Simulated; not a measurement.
**TaN+ (doublet): PBE, r2SCAN, PBE0, B3LYP, wB97M-V, B2PLYP, RPA-PBE over vertical gaps between states, def2-TZVPP**

Aim: run TaN+ (doublet) with these functionals over vertical gaps between states, and hold them against the top wave-function level at the same points.

The runs use an electronic-structure code, Gaussian basis; def2-TZVPP, all electrons in the functionals, frozen cores in the correlation of double hybrids and RPA.

Plan: PBE, r2SCAN, PBE0, B3LYP, wB97M-V, B2PLYP, RPA-PBE, at charge 1, doublet; charge 1, quartet.

6 further runs of the same task are left out: 4 for a known fault of the program, 2 set aside as unsound or not needed.

## 1. What is computed

The geometry is a PBE0/def2-TZVP stationary point (not a proven minimum). No spin-orbit coupling is included. Elements past krypton take def2 core potentials.

2 atoms, charge 1, spin multiplicity 2.

Atoms are counted from 1 here; the program's logs count them from 0.

Bond lengths: Ta1–N2 1.646 Å.

No dispersion term is added; wB97M-V holds VV10 nonlocal correlation. B3LYP takes the VWN-RPA correlation.

The geometry shown and the zero of energy belong to the point charge 1, doublet. The yardstick, UCCSD(T), and other wave-function levels (R restricted, U unrestricted, valence and pair active spaces) come from earlier runs.

## 2. PBE, charge 1, doublet

in.yaml reads:

```yaml
crystal:
  periodic: [false, false, false]
  atoms:
    - {symbol: Ta, position_ang: [0.000000, 0.000000, 0.000000]}
    - {symbol: N, position_ang: [0.000000, 0.000000, 1.646000]}
basis:
  gaussian: {orbitals: def2-TZVPP}
total_charge: 1
magnetization: {spin_polarized: true, initial_magnetization: 1}
hamiltonian: {xc: {name: PBE}}
output: {orbitals: {seedname: orbitals}}
```

On the command line:

```sh
$ dft run in.yaml --threads 1 --pin off --events-out ev --progress --plain --max-ram 4096MiB --backend cpu
```

Output:

```text
Functional definition: PBE
  name "PBE"
  cite "Perdew, Burke & Ernzerhof, Phys. Rev. Lett. 77, 3865 (1996) doi:10.1103/PhysRevLett.77.3865"
  parent pbe
  parameter kappa = 0.804
  parameter beta = 0.06672455060314922
  exchange = pbe_x(kappa = kappa, mu = beta*pi^2/3)
  correlation = pbe_c(beta = beta)
492 factors; their error is unknown
mean field evaluation 1: about -2982.4917 eV, gradient 1.1e2 eV
mean field evaluation 2: about -2721.2675 eV, gradient 1.6e2 eV
mean field evaluation 4: about -3025.4341 eV, gradient 3.5e1 eV
mean field evaluation 8: about -3029.5308 eV, gradient 9.7e0 eV
mean field evaluation 16: about -3029.9384 eV, gradient 1.7e-2 eV
mean field evaluation 32: about -3029.8131 eV, gradient 5.7e0 eV
mean field evaluation 64: about -3029.9703 eV, gradient 4.6e-6 eV
mean field evaluation 96: about -3029.7968 eV, gradient 7.9e-2 eV
mean field -3029.97031899 eV, -111.3493554352 hartree, gradient 1.6e-5 eV, S^2 0.757495; 9 other end points of the search recorded, 0 dependent functions left out
reference -3029.97035651 eV, -111.3493568142 hartree; 10, 9 occupied and 77, 78 virtual orbitals, 492 factors
Total energy: -3029.97035651 eV, -111.3493568142 hartree
```

Run time: 10 s. Hardware: 1 thread of AMD EPYC 7R13, shared host.

From the report: ⟨S²⟩ of the determinant 0.757 (pure doublet: 0.75).

## 3. PBE, charge 1, quartet

Changes to in.yaml since step 2:

```diff
@@ -8,3 +8,3 @@
 total_charge: 1
-magnetization: {spin_polarized: true, initial_magnetization: 1}
+magnetization: {spin_polarized: true, initial_magnetization: 3}
 hamiltonian: {xc: {name: PBE}}
```

Same command.

Output:

```text
Functional definition: PBE
  name "PBE"
  cite "Perdew, Burke & Ernzerhof, Phys. Rev. Lett. 77, 3865 (1996) doi:10.1103/PhysRevLett.77.3865"
  parent pbe
  parameter kappa = 0.804
  parameter beta = 0.06672455060314922
  exchange = pbe_x(kappa = kappa, mu = beta*pi^2/3)
  correlation = pbe_c(beta = beta)
492 factors; their error is unknown
mean field evaluation 1: about -3004.4080 eV, gradient 7.6e1 eV
mean field evaluation 2: about -2802.6148 eV, gradient 1.7e2 eV
mean field evaluation 4: about -3021.6074 eV, gradient 3.8e1 eV
mean field evaluation 8: about -3028.3832 eV, gradient 1.2e-1 eV
mean field evaluation 16: about -3028.3761 eV, gradient 1.3e-4 eV
mean field evaluation 32: about -3028.2795 eV, gradient 4.9e0 eV
mean field evaluation 64: about -3027.7350 eV, gradient 5.0e-1 eV
mean field evaluation 96: about -3028.3761 eV, gradient 3.2e-5 eV
mean field -3028.37606098 eV, -111.2907675341 hartree, gradient 3.3e-5 eV, S^2 3.754349; 12 other end points of the search recorded, 0 dependent functions left out
reference -3028.37610136 eV, -111.2907690180 hartree; 11, 8 occupied and 76, 79 virtual orbitals, 492 factors
Total energy: -3028.37610136 eV, -111.2907690180 hartree
```

It took 12 s on 1 thread of AMD EPYC 7R13, shared host.

From the report: ⟨S²⟩ of the determinant 3.754 (pure quartet: 3.75).

From charge 1, doublet: +36.8 kcal/mol.

## 4. r2SCAN, charge 1, doublet

in.yaml reads:

```yaml
crystal:
  periodic: [false, false, false]
  atoms:
    - {symbol: Ta, position_ang: [0.000000, 0.000000, 0.000000]}
    - {symbol: N, position_ang: [0.000000, 0.000000, 1.646000]}
basis:
  gaussian: {orbitals: def2-TZVPP}
total_charge: 1
magnetization: {spin_polarized: true, initial_magnetization: 1}
hamiltonian: {xc: {name: r2SCAN}}
```

Same command.

Output:

```text
Functional definition: r2SCAN
  name "r2SCAN"
  cite "Furness, Kaplan, Ning, Perdew & Sun, J. Phys. Chem. Lett. 11, 8208 (2020) doi:10.1021/acs.jpclett.0c02405"
  cite "Furness, Kaplan, Ning, Perdew & Sun, J. Phys. Chem. Lett. 11, 9248 (2020) doi:10.1021/acs.jpclett.0c03077"
  parent r2scan
  parameter k0 = 0.174
  parameter k1 = 0.065
  parameter a1 = 4.9479
  exchange = r2scan_x(k0 = k0, k1 = k1, a1 = a1)
  correlation = r2scan_c
492 factors; their error is unknown
mean field evaluation 1: about -2985.2364 eV, gradient 1.0e2 eV
mean field evaluation 2: about -2737.6075 eV, gradient 1.7e2 eV
mean field evaluation 4: about -3029.4465 eV, gradient 1.8e1 eV
mean field evaluation 8: about -3030.5681 eV, gradient 8.0e-1 eV
mean field evaluation 16: about -3030.5644 eV, gradient 1.0e-3 eV
mean field evaluation 32: about -3030.4531 eV, gradient 9.1e-6 eV
mean field -3030.56437409 eV, -111.3711865574 hartree, gradient 1.7e-5 eV, S^2 0.762608; 6 other end points of the search recorded, 0 dependent functions left out
reference -3030.56438815 eV, -111.3711870742 hartree; 10, 9 occupied and 77, 78 virtual orbitals, 492 factors
Total energy: -3030.56438815 eV, -111.3711870742 hartree
```

Run time: 12 s. Hardware: 1 thread of AMD EPYC 7R13, shared host.

From the report: ⟨S²⟩ of the determinant 0.763 (pure doublet: 0.75).

## 5. r2SCAN, charge 1, quartet

Changes to in.yaml since step 4:

```diff
@@ -8,3 +8,4 @@
 total_charge: 1
-magnetization: {spin_polarized: true, initial_magnetization: 1}
+magnetization: {spin_polarized: true, initial_magnetization: 3}
 hamiltonian: {xc: {name: r2SCAN}}
+output: {forces: true}
```

The command is unchanged.

Output, shortened:

```text
Functional definition: r2SCAN
  name "r2SCAN"
  cite "Furness, Kaplan, Ning, Perdew & Sun, J. Phys. Chem. Lett. 11, 8208 (2020) doi:10.1021/acs.jpclett.0c02405"
  cite "Furness, Kaplan, Ning, Perdew & Sun, J. Phys. Chem. Lett. 11, 9248 (2020) doi:10.1021/acs.jpclett.0c03077"
  parent r2scan
[...]
492 factors; their error is unknown
[...]
mean field -3029.32287278 eV, -111.3255622259 hartree, gradient 9.1e-6 eV, S^2 3.758144; 5 other end points of the search recorded, 0 dependent functions left out
[...]
reference -3029.32288765 eV, -111.3255627725 hartree; 11, 8 occupied and 76, 79 virtual orbitals, 492 factors
Total energy: -3029.32288765 eV, -111.3255627725 hartree
Atom 0 at     0.000000     0.000000     0.000000 Å, force    -0.000000     0.000000    -4.112943 eV/Å
Atom 1 at     0.000000     0.000000     1.646000 Å, force     0.000000    -0.000000     4.112943 eV/Å
Dipole moment:    -0.000000    -0.000000    -0.548523 e Å
```

Wall time 23 s (1 thread of AMD EPYC 7R13, shared host).

From the report: ⟨S²⟩ of the determinant 3.758 (pure quartet: 3.75).

From charge 1, doublet: +28.6 kcal/mol.

## 6. PBE0, charge 1, doublet

Changes to in.yaml since step 5:

```diff
@@ -8,4 +8,4 @@
 total_charge: 1
-magnetization: {spin_polarized: true, initial_magnetization: 3}
-hamiltonian: {xc: {name: r2SCAN}}
-output: {forces: true}
+magnetization: {spin_polarized: true, initial_magnetization: 1}
+hamiltonian: {xc: {name: PBE0}}
+output: {orbitals: {seedname: orbitals}}
```

Launched as before.

Output:

```text
Functional definition: PBE0
  name "PBE0"
  cite "Adamo & Barone, J. Chem. Phys. 110, 6158 (1999) doi:10.1063/1.478522"
  cite "Perdew, Burke & Ernzerhof, Phys. Rev. Lett. 77, 3865 (1996) doi:10.1103/PhysRevLett.77.3865"
  parent pbe
  parameter a = 0.25
  parameter kappa = 0.804
  parameter beta = 0.06672455060314922
  exchange = (1 - a)*pbe_x(kappa = kappa, mu = beta*pi^2/3) + a*exact_x
  correlation = pbe_c(beta = beta)
563 factors; their error is unknown
mean field evaluation 1: about -2986.2754 eV, gradient 1.0e2 eV
mean field evaluation 2: about -2748.5064 eV, gradient 1.7e2 eV
mean field evaluation 4: about -3027.1407 eV, gradient 1.9e1 eV
mean field evaluation 8: about -3028.4377 eV, gradient 3.5e-1 eV
mean field evaluation 16: about -3028.4853 eV, gradient 9.1e-2 eV
mean field evaluation 32: about -3028.4576 eV, gradient 1.7e0 eV
mean field -3028.48588177 eV, -111.2948033737 hartree, gradient 8.8e-6 eV, S^2 0.759775; 2 other end points of the search recorded, 0 dependent functions left out
reference -3028.48590969 eV, -111.2948043994 hartree; 10, 9 occupied and 77, 78 virtual orbitals, 563 factors
Total energy: -3028.48590969 eV, -111.2948043994 hartree
```

Wall time 4.7 s (1 thread of AMD EPYC 7R13, shared host).

From the report: ⟨S²⟩ of the determinant 0.760 (pure doublet: 0.75).

## 7. PBE0, charge 1, quartet

Changes to in.yaml since step 6:

```diff
@@ -8,4 +8,4 @@
 total_charge: 1
-magnetization: {spin_polarized: true, initial_magnetization: 1}
+magnetization: {spin_polarized: true, initial_magnetization: 3}
 hamiltonian: {xc: {name: PBE0}}
-output: {orbitals: {seedname: orbitals}}
+output: {forces: true, orbitals: {seedname: orbitals}}
```

Launched as before.

Output, shortened:

```text
Functional definition: PBE0
  name "PBE0"
  cite "Adamo & Barone, J. Chem. Phys. 110, 6158 (1999) doi:10.1063/1.478522"
  cite "Perdew, Burke & Ernzerhof, Phys. Rev. Lett. 77, 3865 (1996) doi:10.1103/PhysRevLett.77.3865"
  parent pbe
[...]
563 factors; their error is unknown
[...]
mean field -3027.16728433 eV, -111.2463458115 hartree, gradient 1.0e-5 eV, S^2 3.755667; 2 other end points of the search recorded, 0 dependent functions left out
[...]
reference -3027.16731437 eV, -111.2463469153 hartree; 11, 8 occupied and 76, 79 virtual orbitals, 563 factors
Total energy: -3027.16731437 eV, -111.2463469153 hartree
Atom 0 at     0.000000     0.000000     0.000000 Å, force    -0.000000    -0.000000    -3.627383 eV/Å
Atom 1 at     0.000000     0.000000     1.646000 Å, force     0.000000     0.000000     3.627383 eV/Å
Dipole moment:    -0.000000    -0.000000    -0.568079 e Å
```

Run time: 4.2 s. Hardware: 1 thread of AMD EPYC 7R13, shared host.

From the report: ⟨S²⟩ of the determinant 3.756 (pure quartet: 3.75).

From charge 1, doublet: +30.4 kcal/mol.

Orbitals, density, ELF and potential are computed afterwards from the orbital file.

Frontier orbitals at PBE0/def2-TZVPP (alpha spin), with the share of their density that lies nearest to each atom:

```csv
orbital,energy (eV),lies on
HOMO-1,-12.99,Ta1 96 %
HOMO,-12.68,Ta1 91 %; N2 9 %
LUMO,-9.53,Ta1 95 %
```

ELF in a plane through or near 2 of the atoms.

Ten even steps from ' ' (0.00) to '@' (0.88):
```
              ....::::....                              
          ..::==++**++--::..                            
        ..--++##%%%%##++==::..                          
        ::==++##%%%%##**++::::..::::....                
      ..::==++**######++==--::------::::..              
        ..::--==++****++==----++****++==::..            
        ......--++**##**==--++%%%%%%####==::..          
            ..==##%%@@%%##==++@@@@@@@@%%**==::          
          ..::**@@@@##%%@@++++%%%%##%%%%##++--..        
          ..--%%@@%%  ::##**====..====%%%%++==..        
          ..--%%@@##  ::##**====..**==%%%%++==..        
          ..::**@@@@##%%@@++++%%%%**%%%%##++--..        
          ....==##%%@@%%##==++@@@@@@@@%%**==::          
        ......--++**##**++--++%%%%%%####==::..          
        ..::--==++****++==----++****++==::..            
      ..::==++**######**==--::::----::::..              
        ::==++##%%%%##**++::::::::::....                
        ..--++##%%%%##++==::..                          
          ..::==++**++--::..                            
                ..::....                                
```
The map spans 6.8 Å across and 5.2 Å up, centred on the molecule. Atoms in the plane (x, y in Å): Ta1 (-0.8, 0.0), N2 (0.8, 0.0).

On the surface of density 0.002 e/bohr³ the electrostatic potential runs from 4.57 V near N2 to 10.45 V near Ta1.

The spin density lies nearest to Ta1 71 %; N2 29 %.

[end of part 1 of 2]
